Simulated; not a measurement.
**F3HMoO2: a short trajectory**

Aim: follow F3HMoO2 for 20 steps at constant energy (1000 K) and see how far bonds stretch and how energy moves between motion and potential.

Program: an electronic-structure code, Gaussian basis. Level of theory: revPBE/def2-SVP. These are calculated values, not measurements.

### 1 Structure used throughout

The geometry comes from an earlier relaxation with PBE0-D4 in a triple-zeta def2 set; it is a stationary point, not always the lowest conformer. Mo takes the def2 core potential; no spin-orbit term is included.

SMILES `[O]=[Mo]([OH])([F])([F])[F]`, 7 atoms, charge 0, spin multiplicity 1.

Atoms are counted from 1 here; the program's logs count them from 0.

Bond lengths: O1–Mo2 1.643 Å, Mo2–O3 1.847 Å, Mo2–F4 1.849 Å, Mo2–F5 1.847 Å, Mo2–F6 1.849 Å, O3–H7 0.962 Å. Angles: O1–Mo2–O3 109.0°, O1–Mo2–F4 101.3°, O1–Mo2–F5 111.2°, O1–Mo2–F6 101.4°, O3–Mo2–F4 88.9°, O3–Mo2–F5 139.8°, O3–Mo2–F6 88.9°, F4–Mo2–F5 83.3°, F4–Mo2–F6 156.6°, F5–Mo2–F6 83.3°, Mo2–O3–H7 125.7°.

### 2 The run

in.yaml

```yaml
crystal:
  periodic: [false, false, false]
  atoms:
    - {symbol: O, position_ang: [-1.375220, -0.627631, 0.834929]}
    - {symbol: Mo, position_ang: [-0.273725, 0.170453, -0.086471]}
    - {symbol: O, position_ang: [1.386294, -0.601528, 0.156958]}
    - {symbol: F, position_ang: [-0.420930, -0.733976, -1.692914]}
    - {symbol: F, position_ang: [-1.066010, 1.543685, -1.033877]}
    - {symbol: F, position_ang: [0.232812, 1.536670, 1.052158]}
    - {symbol: H, position_ang: [1.577979, -1.355574, 0.723519]}
basis:
  gaussian: {orbitals: def2-SVP}
magnetization: {spin_polarized: true, initial_magnetization: 0}
hamiltonian: {xc: {name: revPBE}}
md: {timestep: 0.5 fs, n_steps: 20, ensemble: nve, temperature: 1000, initial_velocities: maxwell_boltzmann, seed: 456}
```

The run is started by

```console
> dft run in.yaml --threads 4 --pin off --events-out ev --progress --plain --max-ram 10444MiB
```

What it wrote:

```text
Functional definition: revPBE
  name "revPBE"
  cite "Zhang & Yang, Phys. Rev. Lett. 80, 890 (1998) doi:10.1103/PhysRevLett.80.890"
  cite "Perdew, Burke & Ernzerhof, Phys. Rev. Lett. 77, 3865 (1996) doi:10.1103/PhysRevLett.77.3865"
  parameter kappa = 1.245
  parameter beta = 0.06672455060314922
  exchange = pbe_x(kappa = kappa, mu = beta*pi^2/3)
  correlation = pbe_c(beta = beta)
1091 factors; their error is unknown
mean field evaluation 1: about -14093.0404 eV, gradient 7.2e1 eV
mean field evaluation 2: about -13798.3351 eV, gradient 2.4e2 eV
mean field evaluation 4: about -14107.2714 eV, gradient 3.0e1 eV
mean field evaluation 8: about -14110.8094 eV, gradient 7.3e-1 eV
mean field evaluation 16: about -14110.7658 eV, gradient 5.8e-3 eV
mean field -14110.76575550 eV, -518.5610768940 hartree, gradient 1.9e-5 eV, S^2 0.000000; 0 other end points of the search recorded, 0 dependent functions left out
the calculation of the forces begins
reference -14110.76584680 eV, -518.5610802493 hartree; 29, 29 occupied and 77, 77 virtual orbitals, 1091 factors
md step     0: t =     0.00 fs  T =  1000.0 K  F+E_penalty+E_count = -14110.76575550 eV  E_kin = 0.646300 eV  conserved = -14110.11945550 eV  (35 SCF iters)
these checks for a lower state are left out or cut short: starts, cluster_reference, orbital_swaps, neighbouring_geometries, increment
1091 factors; their error is unknown
mean field -14110.73550591 eV, -518.5599652421 hartree, gradient 2.5e-5 eV, S^2 0.000000; 0 other end points of the search recorded, 0 dependent functions left out
the calculation of the forces begins
reference -14110.73559734 eV, -518.5599686023 hartree; 29, 29 occupied and 77, 77 virtual orbitals, 1091 factors
md step     1: t =     0.50 fs  T =   954.5 K  F+E_penalty+E_count = -14110.73550591 eV  E_kin = 0.616903 eV  conserved = -14110.11860270 eV  (36 SCF iters)
these checks for a lower state are left out or cut short: starts, cluster_reference, orbital_swaps, neighbouring_geometries, increment
1091 factors; their error is unknown
mean field evaluation 32: about -14110.6968 eV, gradient 9.2e-2 eV
mean field -14110.69688053 eV, -518.5585457858 hartree, gradient 2.5e-5 eV, S^2 0.000000; 0 other end points of the search recorded, 0 dependent functions left out
the calculation of the forces begins
reference -14110.69697206 eV, -518.5585491493 hartree; 29, 29 occupied and 77, 77 virtual orbitals, 1091 factors
md step     2: t =     1.00 fs  T =   896.8 K  F+E_penalty+E_count = -14110.69688053 eV  E_kin = 0.579598 eV  conserved = -14110.11728283 eV  (35 SCF iters)
these checks for a lower state are left out or cut short: starts, cluster_reference, orbital_swaps, neighbouring_geometries, increment
1091 factors; their error is unknown
mean field -14110.66963054 eV, -518.5575443671 hartree, gradient 2.5e-5 eV, S^2 0.000000; 0 other end points of the search recorded, 0 dependent functions left out
the calculation of the forces begins
reference -14110.66972212 eV, -518.5575477325 hartree; 29, 29 occupied and 77, 77 virtual orbitals, 1091 factors
md step     3: t =     1.50 fs  T =   855.9 K  F+E_penalty+E_count = -14110.66963054 eV  E_kin = 0.553181 eV  conserved = -14110.11644911 eV  (35 SCF iters)
these checks for a lower state are left out or cut short: starts, cluster_reference, orbital_swaps, neighbouring_geometries, increment
1091 factors; their error is unknown
mean field -14110.66600991 eV, -518.5574113112 hartree, gradient 2.6e-5 eV, S^2 0.000000; 0 other end points of the search recorded, 0 dependent functions left out
the calculation of the forces begins
reference -14110.66610150 eV, -518.5574146772 hartree; 29, 29 occupied and 77, 77 virtual orbitals, 1091 factors
md step     4: t =     2.00 fs  T =   849.8 K  F+E_penalty+E_count = -14110.66600991 eV  E_kin = 0.549202 eV  conserved = -14110.11680818 eV  (35 SCF iters)
these checks for a lower state are left out or cut short: starts, cluster_reference, orbital_swaps, neighbouring_geometries, increment
1091 factors; their error is unknown
mean field -14110.68081823 eV, -518.5579555069 hartree, gradient 2.6e-5 eV, S^2 0.000000; 0 other end points of the search recorded, 0 dependent functions left out
the calculation of the forces begins
reference -14110.68090981 eV, -518.5579588725 hartree; 29, 29 occupied and 77, 77 virtual orbitals, 1091 factors
md step     5: t =     2.50 fs  T =   870.8 K  F+E_penalty+E_count = -14110.68081823 eV  E_kin = 0.562799 eV  conserved = -14110.11801878 eV  (36 SCF iters)
these checks for a lower state are left out or cut short: starts, cluster_reference, orbital_swaps, neighbouring_geometries, increment
1091 factors; their error is unknown
mean field evaluation 64: about -14110.6961 eV, gradient 2.6e-5 eV
mean field -14110.69613851 eV, -518.5585185169 hartree, gradient 2.6e-5 eV, S^2 0.000000; 0 other end points of the search recorded, 0 dependent functions left out
the calculation of the forces begins
reference -14110.69623006 eV, -518.5585218812 hartree; 29, 29 occupied and 77, 77 virtual orbitals, 1091 factors
md step     6: t =     3.00 fs  T =   892.8 K  F+E_penalty+E_count = -14110.69613851 eV  E_kin = 0.577037 eV  conserved = -14110.11910121 eV  (35 SCF iters)
these checks for a lower state are left out or cut short: starts, cluster_reference, orbital_swaps, neighbouring_geometries, increment
1091 factors; their error is unknown
mean field -14110.69533539 eV, -518.5584890028 hartree, gradient 2.7e-5 eV, S^2 0.000000; 0 other end points of the search recorded, 0 dependent functions left out
the calculation of the forces begins
reference -14110.69542690 eV, -518.5584923655 hartree; 29, 29 occupied and 77, 77 virtual orbitals, 1091 factors
md step     7: t =     3.50 fs  T =   891.1 K  F+E_penalty+E_count = -14110.69533539 eV  E_kin = 0.575903 eV  conserved = -14110.11943281 eV  (35 SCF iters)
these checks for a lower state are left out or cut short: starts, cluster_reference, orbital_swaps, neighbouring_geometries, increment
1091 factors; their error is unknown
mean field -14110.67260214 eV, -518.5576535713 hartree, gradient 2.7e-5 eV, S^2 0.000000; 0 other end points of the search recorded, 0 dependent functions left out
the calculation of the forces begins
reference -14110.67269360 eV, -518.5576569323 hartree; 29, 29 occupied and 77, 77 virtual orbitals, 1091 factors
md step     8: t =     4.00 fs  T =   856.5 K  F+E_penalty+E_count = -14110.67260214 eV  E_kin = 0.553541 eV  conserved = -14110.11906074 eV  (36 SCF iters)
these checks for a lower state are left out or cut short: starts, cluster_reference, orbital_swaps, neighbouring_geometries, increment
1091 factors; their error is unknown
mean field -14110.63293087 eV, -518.5561956789 hartree, gradient 2.7e-5 eV, S^2 0.000000; 0 other end points of the search recorded, 0 dependent functions left out
the calculation of the forces begins
reference -14110.63302228 eV, -518.5561990383 hartree; 29, 29 occupied and 77, 77 virtual orbitals, 1091 factors
md step     9: t =     4.50 fs  T =   796.2 K  F+E_penalty+E_count = -14110.63293087 eV  E_kin = 0.514574 eV  conserved = -14110.11835671 eV  (36 SCF iters)
these checks for a lower state are left out or cut short: starts, cluster_reference, orbital_swaps, neighbouring_geometries, increment
1091 factors; their error is unknown
mean field -14110.58685931 eV, -518.5545025804 hartree, gradient 2.7e-5 eV, S^2 0.000000; 0 other end points of the search recorded, 0 dependent functions left out
the calculation of the forces begins
reference -14110.58695069 eV, -518.5545059385 hartree; 29, 29 occupied and 77, 77 virtual orbitals, 1091 factors
md step    10: t =     5.00 fs  T =   726.0 K  F+E_penalty+E_count = -14110.58685931 eV  E_kin = 0.469201 eV  conserved = -14110.11765836 eV  (36 SCF iters)
these checks for a lower state are left out or cut short: starts, cluster_reference, orbital_swaps, neighbouring_geometries, increment
1091 factors; their error is unknown
mean field evaluation 96: about -14110.5453 eV, gradient 5.3e-5 eV
mean field -14110.54525125 eV, -518.5529735122 hartree, gradient 2.6e-5 eV, S^2 0.000000; 0 other end points of the search recorded, 0 dependent functions left out
the calculation of the forces begins
reference -14110.54534261 eV, -518.5529768696 hartree; 29, 29 occupied and 77, 77 virtual orbitals, 1091 factors
md step    11: t =     5.50 fs  T =   662.4 K  F+E_penalty+E_count = -14110.54525125 eV  E_kin = 0.428097 eV  conserved = -14110.11715396 eV  (37 SCF iters)
these checks for a lower state are left out or cut short: starts, cluster_reference, orbital_swaps, neighbouring_geometries, increment
1091 factors; their error is unknown
mean field -14110.51613626 eV, -518.5519035562 hartree, gradient 2.6e-5 eV, S^2 0.000000; 0 other end points of the search recorded, 0 dependent functions left out
the calculation of the forces begins
reference -14110.51622762 eV, -518.5519069136 hartree; 29, 29 occupied and 77, 77 virtual orbitals, 1091 factors
md step    12: t =     6.00 fs  T =   617.7 K  F+E_penalty+E_count = -14110.51613626 eV  E_kin = 0.399220 eV  conserved = -14110.11691637 eV  (37 SCF iters)
these checks for a lower state are left out or cut short: starts, cluster_reference, orbital_swaps, neighbouring_geometries, increment
1091 factors; their error is unknown
mean field -14110.50334402 eV, -518.5514334499 hartree, gradient 2.6e-5 eV, S^2 0.000000; 0 other end points of the search recorded, 0 dependent functions left out
the calculation of the forces begins
reference -14110.50343539 eV, -518.5514368078 hartree; 29, 29 occupied and 77, 77 virtual orbitals, 1091 factors
md step    13: t =     6.50 fs  T =   597.8 K  F+E_penalty+E_count = -14110.50334402 eV  E_kin = 0.386382 eV  conserved = -14110.11696237 eV  (37 SCF iters)
these checks for a lower state are left out or cut short: starts, cluster_reference, orbital_swaps, neighbouring_geometries, increment
1091 factors; their error is unknown
mean field -14110.50612769 eV, -518.5515357482 hartree, gradient 2.6e-5 eV, S^2 0.000000; 0 other end points of the search recorded, 0 dependent functions left out
the calculation of the forces begins
reference -14110.50621909 eV, -518.5515391070 hartree; 29, 29 occupied and 77, 77 virtual orbitals, 1091 factors
md step    14: t =     7.00 fs  T =   601.6 K  F+E_penalty+E_count = -14110.50612769 eV  E_kin = 0.388842 eV  conserved = -14110.11728542 eV  (37 SCF iters)
these checks for a lower state are left out or cut short: starts, cluster_reference, orbital_swaps, neighbouring_geometries, increment
1091 factors; their error is unknown
mean field -14110.51929421 eV, -518.5520196088 hartree, gradient 2.6e-5 eV, S^2 0.000000; 0 other end points of the search recorded, 0 dependent functions left out
the calculation of the forces begins
reference -14110.51938564 eV, -518.5520229688 hartree; 29, 29 occupied and 77, 77 virtual orbitals, 1091 factors
md step    15: t =     7.50 fs  T =   621.1 K  F+E_penalty+E_count = -14110.51929421 eV  E_kin = 0.401443 eV  conserved = -14110.11785095 eV  (37 SCF iters)
these checks for a lower state are left out or cut short: starts, cluster_reference, orbital_swaps, neighbouring_geometries, increment
1091 factors; their error is unknown
mean field evaluation 128: about -14110.5746 eV, gradient 9.6e-1 eV
mean field -14110.53390083 eV, -518.5525563922 hartree, gradient 2.6e-5 eV, S^2 0.000000; 0 other end points of the search recorded, 0 dependent functions left out
the calculation of the forces begins
reference -14110.53399229 eV, -518.5525597534 hartree; 29, 29 occupied and 77, 77 virtual orbitals, 1091 factors
md step    16: t =     8.00 fs  T =   642.6 K  F+E_penalty+E_count = -14110.53390083 eV  E_kin = 0.415342 eV  conserved = -14110.11855923 eV  (37 SCF iters)
these checks for a lower state are left out or cut short: starts, cluster_reference, orbital_swaps, neighbouring_geometries, increment
1091 factors; their error is unknown
mean field -14110.53906409 eV, -518.5527461383 hartree, gradient 2.6e-5 eV, S^2 0.000000; 0 other end points of the search recorded, 0 dependent functions left out
the calculation of the forces begins
reference -14110.53915558 eV, -518.5527495005 hartree; 29, 29 occupied and 77, 77 virtual orbitals, 1091 factors
md step    17: t =     8.50 fs  T =   649.7 K  F+E_penalty+E_count = -14110.53906409 eV  E_kin = 0.419873 eV  conserved = -14110.11919152 eV  (37 SCF iters)
these checks for a lower state are left out or cut short: starts, cluster_reference, orbital_swaps, neighbouring_geometries, increment
1091 factors; their error is unknown
mean field -14110.52557530 eV, -518.5522504345 hartree, gradient 2.6e-5 eV, S^2 0.000000; 0 other end points of the search recorded, 0 dependent functions left out
the calculation of the forces begins
reference -14110.52566681 eV, -518.5522537974 hartree; 29, 29 occupied and 77, 77 virtual orbitals, 1091 factors
md step    18: t =     9.00 fs  T =   628.5 K  F+E_penalty+E_count = -14110.52557530 eV  E_kin = 0.406172 eV  conserved = -14110.11940281 eV  (37 SCF iters)
these checks for a lower state are left out or cut short: starts, cluster_reference, orbital_swaps, neighbouring_geometries, increment
1091 factors; their error is unknown
mean field -14110.49116136 eV, -518.5509857454 hartree, gradient 2.6e-5 eV, S^2 0.000000; 0 other end points of the search recorded, 0 dependent functions left out
the calculation of the forces begins
reference -14110.49125287 eV, -518.5509891086 hartree; 29, 29 occupied and 77, 77 virtual orbitals, 1091 factors
1091 factors; their error is unknown
mean field evaluation 160: about -14091.7432 eV, gradient 7.0e1 eV
mean field -14110.49116136 eV, -518.5509857454 hartree, gradient 2.7e-5 eV, S^2 0.000000; 1 other end points of the search recorded, 0 dependent functions left out
the calculation of the forces begins
reference -14110.49125287 eV, -518.5509891086 hartree; 29, 29 occupied and 77, 77 virtual orbitals, 1091 factors
md step    19: t =     9.50 fs  T =   576.0 K  F+E_penalty+E_count = -14110.49116136 eV  E_kin = 0.372279 eV  conserved = -14110.11888251 eV  (36 SCF iters)
these checks for a lower state are left out or cut short: starts, cluster_reference, orbital_swaps, neighbouring_geometries, increment
1091 factors; their error is unknown
mean field -14110.44475856 eV, -518.5492804742 hartree, gradient 2.6e-5 eV, S^2 0.000000; 0 other end points of the search recorded, 0 dependent functions left out
the calculation of the forces begins
reference -14110.44485009 eV, -518.5492838377 hartree; 29, 29 occupied and 77, 77 virtual orbitals, 1091 factors
1091 factors; their error is unknown
mean field evaluation 192: about -14108.6007 eV, gradient 2.1e1 eV
mean field -14110.44475856 eV, -518.5492804742 hartree, gradient 2.7e-5 eV, S^2 0.000000; 1 other end points of the search recorded, 0 dependent functions left out
the calculation of the forces begins
reference -14110.44485009 eV, -518.5492838377 hartree; 29, 29 occupied and 77, 77 virtual orbitals, 1091 factors
md step    20: t =    10.00 fs  T =   506.0 K  F+E_penalty+E_count = -14110.44475856 eV  E_kin = 0.327049 eV  conserved = -14110.11770989 eV  (36 SCF iters)
Total energy: -14110.44485009 eV, -518.5492838377 hartree
Atom 0 at    -1.342761    -0.685659     0.881985 Å, force     0.068216     0.282217    -0.234576 eV/Å
Atom 1 at    -0.277562     0.167439    -0.103960 Å, force    -0.079147    -0.192759     2.078233 eV/Å
Atom 2 at     1.357320    -0.645261     0.147544 Å, force     1.337394     1.172379    -1.268690 eV/Å
Atom 3 at    -0.411815    -0.749553    -1.723566 Å, force    -0.174590    -0.059670    -0.264252 eV/Å
Atom 4 at    -1.015776     1.544209    -0.966741 Å, force    -1.341819     1.894653    -1.767136 eV/Å
Atom 5 at     0.211155     1.646663     1.065658 Å, force     0.020606    -1.283042    -0.408414 eV/Å
Atom 6 at     1.177471    -1.242874     0.848741 Å, force     0.169340    -1.813778     1.864834 eV/Å
Dipole moment:     0.191364    -0.363027     0.150651 e Å
```

Run time: 48 s. Hardware: 4 threads of Arm Neoverse V1, shared host.

### 3 Frames and traces

Step by step, with energies from the first frame:

```tsv
time (fs)	T (K)	potential (meV)	conserved (meV)	O3–H7 (Å)
0.0	1000	0.0	0.00	0.962
0.5	955	30.2	0.85	0.944
1.0	897	68.9	2.17	0.930
1.5	856	96.1	3.01	0.925
2.0	850	99.7	2.65	0.928
2.5	871	84.9	1.44	0.939
3.0	893	69.6	0.36	0.956
3.5	891	70.4	0.02	0.977
4.0	856	93.2	0.40	0.999
4.5	796	132.8	1.10	1.019
5.0	726	178.9	1.80	1.036
5.5	662	220.5	2.30	1.048
6.0	618	249.6	2.54	1.053
6.5	598	262.4	2.49	1.053
7.0	602	259.6	2.17	1.046
7.5	621	246.5	1.60	1.034
8.0	643	231.9	0.90	1.016
8.5	650	226.7	0.26	0.996
9.0	628	240.2	0.05	0.975
9.5	576	274.6	0.57	0.955
10.0	506	321.0	1.75	0.939
```

Positions (Å) and forces (eV/Å) at 10.0 fs:

```xyz
7

O    -1.343   -0.686    0.882    0.068    0.282   -0.235
Mo   -0.278    0.167   -0.104   -0.079   -0.193    2.078
O     1.357   -0.645    0.148    1.337    1.172   -1.269
F    -0.412   -0.750   -1.724   -0.175   -0.060   -0.264
F    -1.016    1.544   -0.967   -1.342    1.895   -1.767
F     0.211    1.647    1.066    0.021   -1.283   -0.408
H     1.177   -1.243    0.849    0.169   -1.814    1.865
```

### 4 What came out

```
                              quantity                          value
                                length             20 steps of 0.5 fs
     temperature, first and last frame                    1000, 506 K
              temperature, second half  mean 621 K, from 506 to 726 K
                swing of the potential                        321 meV
largest change of the conserved energy                       3.01 meV
                        range of O3–H7               0.925 to 1.053 Å
```

In words: From 1000 K at the start the temperature swings between 506 and 1000 K: with 7 atoms it has no steady value yet; starting near a minimum, about half of the kinetic energy flows into the potential. The conserved energy moves by 3.01 meV, 0.9 % of the potential's swing, so the step is short enough for this stretch. O3–H7 swings most, by 0.13 Å; no bond breaks. A run of 10 fs gives no averages.
